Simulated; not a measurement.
# SF6: one candidate structure, part 2 of 4

Where does SF6 go from the start given, structure listed in a database for this formula (Im-3m, No. 229)?

DFT PBE, scalar-relativistic, plane waves, PAW. Earlier steps stand in the parts before.

### 4 The relaxation

input.yaml reads:

```yaml
crystal:
  lattice:
    - [-3.0572061264, 3.0572061264, 3.0572061264]
    - [3.0572061264, -3.0572061264, 3.0572061264]
    - [3.0572061264, 3.0572061264, -3.0572061264]
  atoms:
    - { symbol: S, position: [0.0, 0.0, 0.0] }
    - { symbol: F, position: [0.739252546, 0.739252546, 0.0] }
    - { symbol: F, position: [0.260747454, 0.260747454, 0.0] }
    - { symbol: F, position: [0.0, 0.260747454, 0.260747454] }
    - { symbol: F, position: [0.0, 0.739252546, 0.739252546] }
    - { symbol: F, position: [0.739252546, 0.0, 0.739252546] }
    - { symbol: F, position: [0.260747454, 0.0, 0.260747454] }
basis:
  ecutwfc: 420
kpoints:
  mp_grid: { grid: [6, 6, 6] }
hamiltonian:
  xc: pbe
scf:
  occupations: { method: gaussian, width: 0.02 }
output:
  forces: true
  stress: true
  eigenvalues: true
relax:
  adjacent_minimum: "off"
  f_tol: 0.01
  max_steps: 80
  cell: { stress_tol: 0.05 }
```

Started as:

```
dft run input.yaml --threads 1 --pin off --max-ram 2560MiB --backend cpu --events-out ev --progress --plain --runs-dir out
```

Standard output:

```text
Warning: RAYON_NUM_THREADS=1 ignored (pool sized by the plan → 1); use --threads N
Engine: dft, x86_64-unknown-linux-gnu
Pseudopotentials: kind: paw
Pseudopotential: S, paw, valence charge 6, recommended cutoff 420 eV (normal), S.paw
Pseudopotential: F, paw, valence charge 7, recommended cutoff 420 eV (normal), F.paw
Functional definition: PBE
  parameter kappa = 0.804
  parameter beta = 0.06672455060314922
  exchange = pbe_x(kappa = kappa, mu = beta*pi^2/3)
  correlation = pbe_c(beta = beta)
Crystal: 7 atoms, lattice volume = 114.297 Å³
Basis set: ecut = 420 eV, 2243 PW (Γ), exchange–correlation on 72×72×72 points (8 copies of the dense FFT grid, shifted against one another)
Bands: 31, of which v1, the nominal top of the filled ones, is band 24 counted from 1 (23 counted from 0)
Symmetry: 48 space group operations
Space group: Im-3m (ITA 229), of the structure as read, at distance tolerance 4.9e-5 Å
k-points: 16 of 216
Non-local potential: S, projectors of the file, l = 0: 2, l = 1: 2, l = 2: 2
Non-local potential: F, projectors of the file, l = 0: 2, l = 1: 2, l = 2: 1
PAW form: soft (Blöchl's): semilocal exchange-correlation on the pseudo side does not see the compensation charge
PAW one-centre angular grid: S, 110 points (default); XC on 64 Gauss nodes
PAW one-centre angular grid: F, 110 points (default); XC on 64 Gauss nodes
Initial density: superposition of atomic densities (neutral atoms: chi_scale 0, normalization atom), corrected by the library's trained network
Initial wavefunctions: pseudopotential atomic-orbital guess
Functional: x = pbe(κ = 0.804, μ = 0.2195149727645171), c = pbe(β = 0.06672455060314922)
SCF iter   1: F=—  HF=-5747.862237 eV  |F-HF|=—  |Δ(HF+E_count)|=         —  Δρ=6.40e-3  dr2=1.92e-2  ethr=1.77e-3  ⟨swp⟩=6.8  Hψ=2612  notcnv=0
preconditioner: auto → Resta (q_TF=auto, 2.361 Å⁻¹)  ε∞=2.6  [insulator: Δε(μ)=6.089 eV  Ē_g=19.022 eV  σ=0.020 eV  W_gap=1.00  n_scr=18 (ndim 8)  ℏωp=24.1 eV  f_vac=0.408  D(μ)=0.00/eV (n_scr^D=0)  ε∞_Penn≈2.6]
SCF iter   2: F=—  HF=-5747.861569 eV  |F-HF|=—  |Δ(HF+E_count)|=   6.68e-4  Δρ=3.35e-3  dr2=2.94e-3  ethr=4.01e-5  ⟨swp⟩=2.9  Hψ=1033  notcnv=0  defer=32
SCF iter   3: F=—  HF=-5747.864395 eV  |F-HF|=—  |Δ(HF+E_count)|=   2.83e-3  Δρ=9.42e-4  dr2=4.30e-4  ethr=6.13e-6  ⟨swp⟩=2.4  Hψ=913  notcnv=0  defer=32
SCF iter   4: F=—  HF=-5747.864427 eV  |F-HF|=—  |Δ(HF+E_count)|=   3.21e-5  Δρ=1.46e-4  dr2=1.40e-5  ethr=8.95e-7  ⟨swp⟩=2.9  Hψ=970  notcnv=0  defer=32
SCF iter   5: F=—  HF=-5747.864297 eV  |F-HF|=—  |Δ(HF+E_count)|=   1.30e-4  Δρ=3.61e-5  dr2=1.21e-6  ethr=2.92e-8  ⟨swp⟩=2.4  Hψ=856  notcnv=0  defer=32
SCF iter   6: F=-5747.864297 eV  HF=-5747.864297 eV  |F-HF|=9.85e-9  |Δ(HF+E_count)|=   5.25e-7  Δρ=4.63e-6  dr2=3.15e-8  ethr=2.08e-10  ⟨swp⟩=8.9  Hψ=2484  notcnv=0
SCF 1 converged in 6 iterations: F = -5747.864297 eV  dr2 = 3.15e-8
relax step   1: F+E_penalty+E_count = -5747.86429716 eV  Δ(F+E_penalty+E_count) = +0.000e0 eV  max|allowed force component| = 1.270e-2 eV/Å  Δτ_max = 0.0000 Å  P = +0.283 GPa  Ω = 114.297 Å³  (6 SCF iters, dr2 threshold 1.00e-7 eV, accepted)
Crystal: 7 atoms, lattice volume = 116.369 Å³
Initial density: handed on by an earlier stage of this run
Initial wavefunctions: those handed on with the density
iter 1 solved again at ethr=9.08e-6 eV; its pass at ethr=3.10e-3 eV (dr2=4.36e-3 eV) is discarded
SCF iter   1: F=—  HF=-5747.858382 eV  |F-HF|=—  |Δ(HF+E_count)|=         —  Δρ=4.66e-3  dr2=4.41e-3  ethr=9.08e-6  ⟨swp⟩=2.9  Hψ=2452  notcnv=0
preconditioner: auto → Resta (q_TF=auto, 2.354 Å⁻¹)  ε∞=2.6  [insulator: Δε(μ)=6.012 eV  Ē_g=18.952 eV  σ=0.020 eV  W_gap=1.00  n_scr=18 (ndim 8)  ℏωp=23.8 eV  f_vac=0.419  D(μ)=0.00/eV (n_scr^D=0)  ε∞_Penn≈2.6]
SCF iter   2: F=—  HF=-5747.857873 eV  |F-HF|=—  |Δ(HF+E_count)|=   5.09e-4  Δρ=2.13e-3  dr2=6.23e-4  ethr=9.08e-6  ⟨swp⟩=2.4  Hψ=777  notcnv=0
SCF iter   3: F=—  HF=-5747.858006 eV  |F-HF|=—  |Δ(HF+E_count)|=   1.32e-4  Δρ=4.89e-4  dr2=7.00e-5  ethr=1.30e-6  ⟨swp⟩=2.0  Hψ=880  notcnv=0
SCF iter   4: F=—  HF=-5747.857884 eV  |F-HF|=—  |Δ(HF+E_count)|=   1.21e-4  Δρ=1.14e-4  dr2=3.93e-6  ethr=1.46e-7  ⟨swp⟩=2.9  Hψ=974  notcnv=0
SCF iter   5: F=-5747.857886 eV  HF=-5747.857886 eV  |F-HF|=6.69e-8  |Δ(HF+E_count)|=   1.59e-6  Δρ=1.08e-5  dr2=7.39e-8  ethr=4.17e-10  ⟨swp⟩=3.6  Hψ=2105  notcnv=0
SCF 2 converged in 5 iterations: F = -5747.857886 eV  dr2 = 7.39e-8
relax step   2: F+E_penalty+E_count = -5747.85788614 eV  Δ(F+E_penalty+E_count) = +6.411e-3 eV  max|allowed force component| = 1.317e-2 eV/Å  Δτ_max = 0.0094 Å  P = +0.065 GPa  Ω = 116.369 Å³  energy of the carried Pulay correction = -7.939e-3 eV  (5 SCF iters, dr2 threshold 2.00e-7 eV, accepted)
Crystal: 7 atoms, lattice volume = 116.441 Å³
iter 1 solved again at ethr=9.64e-9 eV; its pass at ethr=3.10e-3 eV (dr2=4.63e-6 eV) is discarded
SCF iter   1: F=—  HF=-5747.857753 eV  |F-HF|=—  |Δ(HF+E_count)|=         —  Δρ=1.02e-4  dr2=3.42e-6  ethr=9.64e-9  ⟨swp⟩=2.2  Hψ=2245  notcnv=0
preconditioner: auto → Resta (q_TF=auto, 2.354 Å⁻¹)  ε∞=2.6  [insulator: Δε(μ)=6.026 eV  Ē_g=18.959 eV  σ=0.020 eV  W_gap=1.00  n_scr=18 (ndim 8)  ℏωp=23.8 eV  f_vac=0.420  D(μ)=0.00/eV (n_scr^D=0)  ε∞_Penn≈2.6]
SCF iter   2: F=—  HF=-5747.857624 eV  |F-HF|=—  |Δ(HF+E_count)|=   1.30e-4  Δρ=4.67e-5  dr2=4.41e-7  ethr=7.12e-9  ⟨swp⟩=2.7  Hψ=948  notcnv=0
SCF iter   3: F=—  HF=-5747.857624 eV  |F-HF|=—  |Δ(HF+E_count)|=   1.12e-7  Δρ=1.60e-5  dr2=8.07e-8  ethr=9.20e-10  ⟨swp⟩=2.0  Hψ=816  notcnv=0
SCF iter   4: F=-5747.857624 eV  HF=-5747.857624 eV  |F-HF|=1.52e-9  |Δ(HF+E_count)|=   3.31e-8  Δρ=2.21e-6  dr2=2.24e-9  ethr=2.26e-11  ⟨swp⟩=3.0  Hψ=1827  notcnv=0
SCF 3 converged in 4 iterations: F = -5747.857624 eV  dr2 = 2.24e-9
relax step   3: F+E_penalty+E_count = -5747.85762373 eV  Δ(F+E_penalty+E_count) = +2.624e-4 eV  max|allowed force component| = 8.551e-3 eV/Å  Δτ_max = 0.0002 Å  P = +0.037 GPa  Ω = 116.441 Å³  energy of the carried Pulay correction = -8.212e-3 eV  (4 SCF iters, dr2 threshold 1.08e-8 eV, accepted)
[... from here on, the SCF cycles and remarks between the steps are left out ...]
relax step   4: F+E_penalty+E_count = -5747.86627862 eV  Δ(F+E_penalty+E_count) = -8.655e-3 eV  max|allowed force component| = 9.470e-3 eV/Å  Δτ_max = 0.0000 Å  P = +0.202 GPa  Ω = 116.441 Å³  stress off target by 2.02e-1 GPa  SCF on the basis re-selected at this cell (its energy is not comparable with the rows above)  (5 SCF iters)
relax step   5: F+E_penalty+E_count = -5747.86119591 eV  Δ(F+E_penalty+E_count) = +5.083e-3 eV  max|allowed force component| = 4.573e-4 eV/Å  Δτ_max = 0.0066 Å  P = +0.071 GPa  Ω = 117.986 Å³  energy of the carried Pulay correction = -6.200e-3 eV  (5 SCF iters, dr2 threshold 1.02e-7 eV, accepted)
relax step   6: F+E_penalty+E_count = -5747.85631916 eV  Δ(F+E_penalty+E_count) = +4.877e-3 eV  max|allowed force component| = 8.569e-4 eV/Å  Δτ_max = 0.0052 Å  P = +0.001 GPa  Ω = 119.176 Å³  energy of the carried Pulay correction = -1.132e-2 eV  (6 SCF iters, dr2 threshold 1.26e-8 eV, accepted)
relax step   7: F+E_penalty+E_count = -5747.86875601 eV  Δ(F+E_penalty+E_count) = -1.244e-2 eV  max|allowed force component| = 2.226e-3 eV/Å  Δτ_max = 0.0000 Å  P = +0.102 GPa  Ω = 119.176 Å³  stress off target by 1.02e-1 GPa  SCF on the basis re-selected at this cell (its energy is not comparable with the rows above)  (6 SCF iters)
relax step   8: F+E_penalty+E_count = -5747.86320162 eV  Δ(F+E_penalty+E_count) = +5.554e-3 eV  max|allowed force component| = 1.630e-3 eV/Å  Δτ_max = 0.0068 Å  P = +0.043 GPa  Ω = 120.741 Å³  energy of the carried Pulay correction = -6.186e-3 eV  (6 SCF iters, dr2 threshold 2.63e-8 eV, accepted)
relax step   9: F+E_penalty+E_count = -5747.85883456 eV  Δ(F+E_penalty+E_count) = +4.367e-3 eV  max|allowed force component| = 9.587e-4 eV/Å  Δτ_max = 0.0044 Å  P = +0.004 GPa  Ω = 121.772 Å³  energy of the carried Pulay correction = -1.067e-2 eV  (7 SCF iters, accepted)
relax step  10: F+E_penalty+E_count = -5747.87009305 eV  Δ(F+E_penalty+E_count) = -1.126e-2 eV  max|allowed force component| = 2.216e-3 eV/Å  Δτ_max = 0.0000 Å  P = +0.053 GPa  Ω = 121.772 Å³  stress off target by 5.30e-2 GPa  SCF on the basis re-selected at this cell (its energy is not comparable with the rows above)  (6 SCF iters)
relax step  11: F+E_penalty+E_count = -5747.86554920 eV  Δ(F+E_penalty+E_count) = +4.544e-3 eV  max|allowed force component| = 1.034e-3 eV/Å  Δτ_max = 0.0052 Å  P = +0.009 GPa  Ω = 123.020 Å³  energy of the carried Pulay correction = -4.733e-3 eV  (6 SCF iters, dr2 threshold 7.03e-9 eV, accepted)
iter 1 solved again at ethr=4.22e-7 eV; its pass at ethr=3.10e-3 eV (dr2=2.02e-4 eV) is discarded
SCF iter   1: F=—  HF=-5747.869342 eV  |F-HF|=—  |Δ(HF+E_count)|=         —  Δρ=1.49e-4  dr2=2.35e-6  ethr=4.22e-7  ⟨swp⟩=3.0  Hψ=3648  notcnv=0
preconditioner: auto → Resta (q_TF=auto, 2.332 Å⁻¹)  ε∞=2.5  [insulator: Δε(μ)=6.054 eV  Ē_g=18.833 eV  σ=0.020 eV  W_gap=1.00  n_scr=18 (ndim 8)  ℏωp=23.2 eV  f_vac=0.445  D(μ)=0.00/eV (n_scr^D=0)  ε∞_Penn≈2.5]
SCF iter   2: F=—  HF=-5747.870120 eV  |F-HF|=—  |Δ(HF+E_count)|=   7.78e-4  Δρ=6.87e-5  dr2=5.02e-7  ethr=4.90e-9  ⟨swp⟩=2.0  Hψ=992  notcnv=0
SCF iter   3: F=—  HF=-5747.870366 eV  |F-HF|=—  |Δ(HF+E_count)|=   2.46e-4  Δρ=2.11e-5  dr2=5.91e-8  ethr=1.05e-9  ⟨swp⟩=2.0  Hψ=807  notcnv=0
SCF iter   4: F=—  HF=-5747.870387 eV  |F-HF|=—  |Δ(HF+E_count)|=   2.07e-5  Δρ=1.67e-6  dr2=7.72e-10  ethr=1.23e-10  ⟨swp⟩=2.0  Hψ=869  notcnv=0
SCF iter   5: F=-5747.870387 eV  HF=-5747.870387 eV  |F-HF|=6.94e-10  |Δ(HF+E_count)|=   6.70e-8  Δρ=3.06e-7  dr2=5.97e-11  ethr=1.00e-12  ⟨swp⟩=6.7  Hψ=2211  notcnv=0
SCF 12 converged in 5 iterations: F = -5747.870387 eV  dr2 = 5.97e-11
relax step  12: F+E_penalty+E_count = -5747.87038694 eV  Δ(F+E_penalty+E_count) = -4.838e-3 eV  max|allowed force component| = 1.579e-3 eV/Å  Δτ_max = 0.0000 Å  P = +0.030 GPa  Ω = 123.020 Å³  stress off target by 3.01e-2 GPa  SCF on the basis re-selected at this cell (its energy is not comparable with the rows above)  (5 SCF iters)
basis re-selected at this cell: Δ(F+E_penalty+E_count) = -4.838e-3 eV, ΔP = +0.021 GPa vs the last step (what re-selecting the basis moved, of the pressure what is left beyond the Pulay correction that the steps carried, after the strain that the cell walked since its last selection, with what the two solves' SCF thresholds leave and, on support functions, any second-order correction that the steps lacked; it is no measure of the basis error at this ecutwfc). This SCF's stress stands 3.01e-2 GPa from its target on what of the cell is left free (relax.cell.stress_tol is 5.00e-2 GPa) and its largest allowed force component is 1.58e-3 eV/Å (relax.f_tol is 1.00e-2 eV/Å): within both
SCF converged after 5 iterations
Free energy (F): -5747.870387 eV
Harris-Foulkes:  -5747.870387 eV  (|F-HF|=6.94e-10)
Internal energy: -5747.870387 eV  (E = F + TS)
E sigma→0 (E₀):  -5747.870387 eV
Fermi energy:    -0.738659 eV
--- Per-component energies (eV) ---
  E_band       = -550.895106
  E_kinetic    = 1353.937863
  E_local      = -5654.614485  (includes V_loc(G=0)·N_el)
  E_nonlocal   = 464.227671
  E_hartree    = 2192.698777
  E_xc         = -573.437458
  E_vxc        = -698.755905  (∫ρ·V_xc dr)
  E_paw        = -1802.814082  (= ΣΔE_a)
  E_vpaw       = -401.100331  (= ΣTr[D̂ρ^β])
  E_aug_tail   = 0.012703  (compensation charges beyond the density's cutoff)
  E_ewald      = -1727.881377
  E_smearing   = -0.000000  (= −TS)
  E_closure    = 0.000000  (closes the sum)
  Σ components = -5747.870387   (vs F -5747.870387, Δ=0.00e0)
--- Forces (eV/Å), atoms counted from 1 ---
  atom   1  S      0.00000000    -0.00000000     0.00000000
  atom   2  F     -0.00000000     0.00000000    -0.00157913
  atom   3  F      0.00000000     0.00000000     0.00157913
  atom   4  F      0.00157913    -0.00000000     0.00000000
  atom   5  F     -0.00157913     0.00000000     0.00000000
  atom   6  F     -0.00000000    -0.00157913    -0.00000000
  atom   7  F      0.00000000     0.00157913     0.00000000
  max |Σ_I F_I| component: 1.16e-18 eV/Å
--- Stress (GPa, compression-positive) ---
        0.030079       0.000000       0.000000
        0.000000       0.030079      -0.000000
       -0.000000      -0.000000       0.030079
  P = ⅓ Tr σ = 0.0301 GPa (0.301 kbar)
--- Band table (eV; the first three rows and the last of 16) ---
  k-point 0: bands = ["-28.8189", "-25.7629", "-25.7629", "-25.7629", "-24.5552", "-24.5552", "-14.2516", "-10.0219", "-10.0219", "-10.0219", "-7.1209", "-7.1209", "-7.1209", "-6.8562", "-6.8562", "-4.9400", "-4.9400", "-4.9400", "-4.8840", "-4.8840", "-4.8840", "-3.7660", "-3.7660", "-3.7660", "2.2886", "6.1952", "7.8740", "7.8740", "7.8740", "11.4046", "11.4046"]
  k-point 1: bands = ["-28.8160", "-25.7694", "-25.7665", "-25.7633", "-24.5544", "-24.5501", "-14.2226", "-10.0655", "-10.0634", "-10.0206", "-7.1389", "-7.1238", "-7.0960", "-6.8391", "-6.7873", "-4.9618", "-4.9223", "-4.9063", "-4.9029", "-4.9014", "-4.8943", "-3.7828", "-3.7764", "-3.7763", "2.4439", "6.3044", "7.7205", "7.8138", "7.8827", "10.3043", "10.7711"]
  k-point 2: bands = ["-28.8104", "-25.7825", "-25.7736", "-25.7641", "-24.5530", "-24.5401", "-14.1630", "-10.1529", "-10.1425", "-10.0177", "-7.1728", "-7.1292", "-7.0436", "-6.8019", "-6.6503", "-5.1132", "-4.9421", "-4.9189", "-4.8830", "-4.8380", "-4.8271", "-3.8173", "-3.7984", "-3.7956", "2.7675", "6.5633", "7.4224", "7.7404", "7.9005", "9.0836", "10.2630"]
  k-point 15: bands = ["-28.8069", "-25.7661", "-25.7661", "-25.7661", "-24.5665", "-24.5665", "-14.1790", "-10.0160", "-10.0160", "-10.0160", "-7.0439", "-7.0439", "-7.0439", "-6.9278", "-6.9278", "-5.1337", "-5.1337", "-5.1337", "-4.7719", "-4.7719", "-4.7719", "-3.7941", "-3.7941", "-3.7941", "2.7542", "7.8320", "7.8320", "7.8320", "8.8383", "8.8383", "9.1342"]
--- Relaxed structure (8 steps of the walk, 8 accepted, 4 SCFs on fresh bases) ---
  F+E_penalty+E_count = -5747.87038694 eV   max|allowed force component| = 1.579e-3 eV/Å   (the final SCF, on the basis selected at the relaxed cell)
  cell:  # Å, volume = 123.0202 Å³
    - [-3.1330845313985494, 3.1330845313985494, 3.1330845313985494]
    - [3.1330845313985494, -3.1330845313985494, 3.1330845313985494]
    - [3.1330845313985494, 3.1330845313985494, -3.1330845313985494]
  atoms:
    - { symbol: S, position: [-3.9896800988112544e-20, 4.3063213764946893e-20, -4.1163366098846244e-20] }
    - { symbol: F, position: [0.7454381858210403, 0.7454381858210403, -4.1163366098846166e-20] }
    - { symbol: F, position: [0.25456181417896, 0.25456181417896, -4.116336609884622e-20] }
    - { symbol: F, position: [-3.989680098811241e-20, 0.25456181417896, 0.25456181417896] }
    - { symbol: F, position: [-3.989680098811249e-20, 0.7454381858210403, 0.7454381858210403] }
    - { symbol: F, position: [0.7454381858210403, 4.306321376494698e-20, 0.7454381858210403] }
    - { symbol: F, position: [0.25456181417896, 4.30632137649468e-20, 0.25456181417896] }
```

Run time: 50 s. Hardware: 1 thread of Intel Xeon Platinum 8259CL at 2.50GHz (Skylake/Cascade Lake), shared host; peak memory 0.45 GiB.

Step by step:

| step | E - E(step 1) (eV/cell) | largest force component (eV/Å) | pressure (GPa) | volume (Å³) |
| --- | --- | --- | --- | --- |
| 1 | 0.0000 | 0.0127 | 0.28 | 114.30 |
| 2 | 0.0064 | 0.0132 | 0.06 | 116.37 |
| 3 | 0.0067 | 0.0086 | 0.04 | 116.44 |
| 4 | -0.0020 | 0.0095 | 0.20 | 116.44 |
| 5 | 0.0031 | 0.0005 | 0.07 | 117.99 |
| 6 | 0.0080 | 0.0009 | 0.00 | 119.18 |
| 7 | -0.0045 | 0.0022 | 0.10 | 119.18 |
| 8 | 0.0011 | 0.0016 | 0.04 | 120.74 |
| 9 | 0.0055 | 0.0010 | 0.00 | 121.77 |
| 10 | -0.0058 | 0.0022 | 0.05 | 121.77 |
| 11 | -0.0013 | 0.0010 | 0.01 | 123.02 |
| 12 | -0.0061 | 0.0016 | 0.03 | 123.02 |

Step 1 is the start. Steps 4, 7, 10, 12 each repeat the geometry before them on a plane-wave basis chosen anew, so the energy can jump there without any move. The walk judges its steps with a correction for the finite basis (Pulay term) that this column leaves out, so accepted steps can climb here and lower ones be refused.

Lengths and angles in the start's conventional setting:

|  | before | after | change |
| --- | --- | --- | --- |
| a (Å) | 6.114 | 6.266 | +2.5 % |
| b (Å) | 6.114 | 6.266 | +2.5 % |
| c (Å) | 6.114 | 6.266 | +2.5 % |
| volume (Å³/atom) | 16.33 | 17.57 | +7.6 % |
| shortest distance (Å) | 1.594 | 1.595 | +0.1 % |
| space group (0.01 Å) | Im-3m | Im-3m | same |

Forces and stress were held to the start's 48 operations: a distortion of lower symmetry was not tested.

(Part 2 of 4 ends here.)
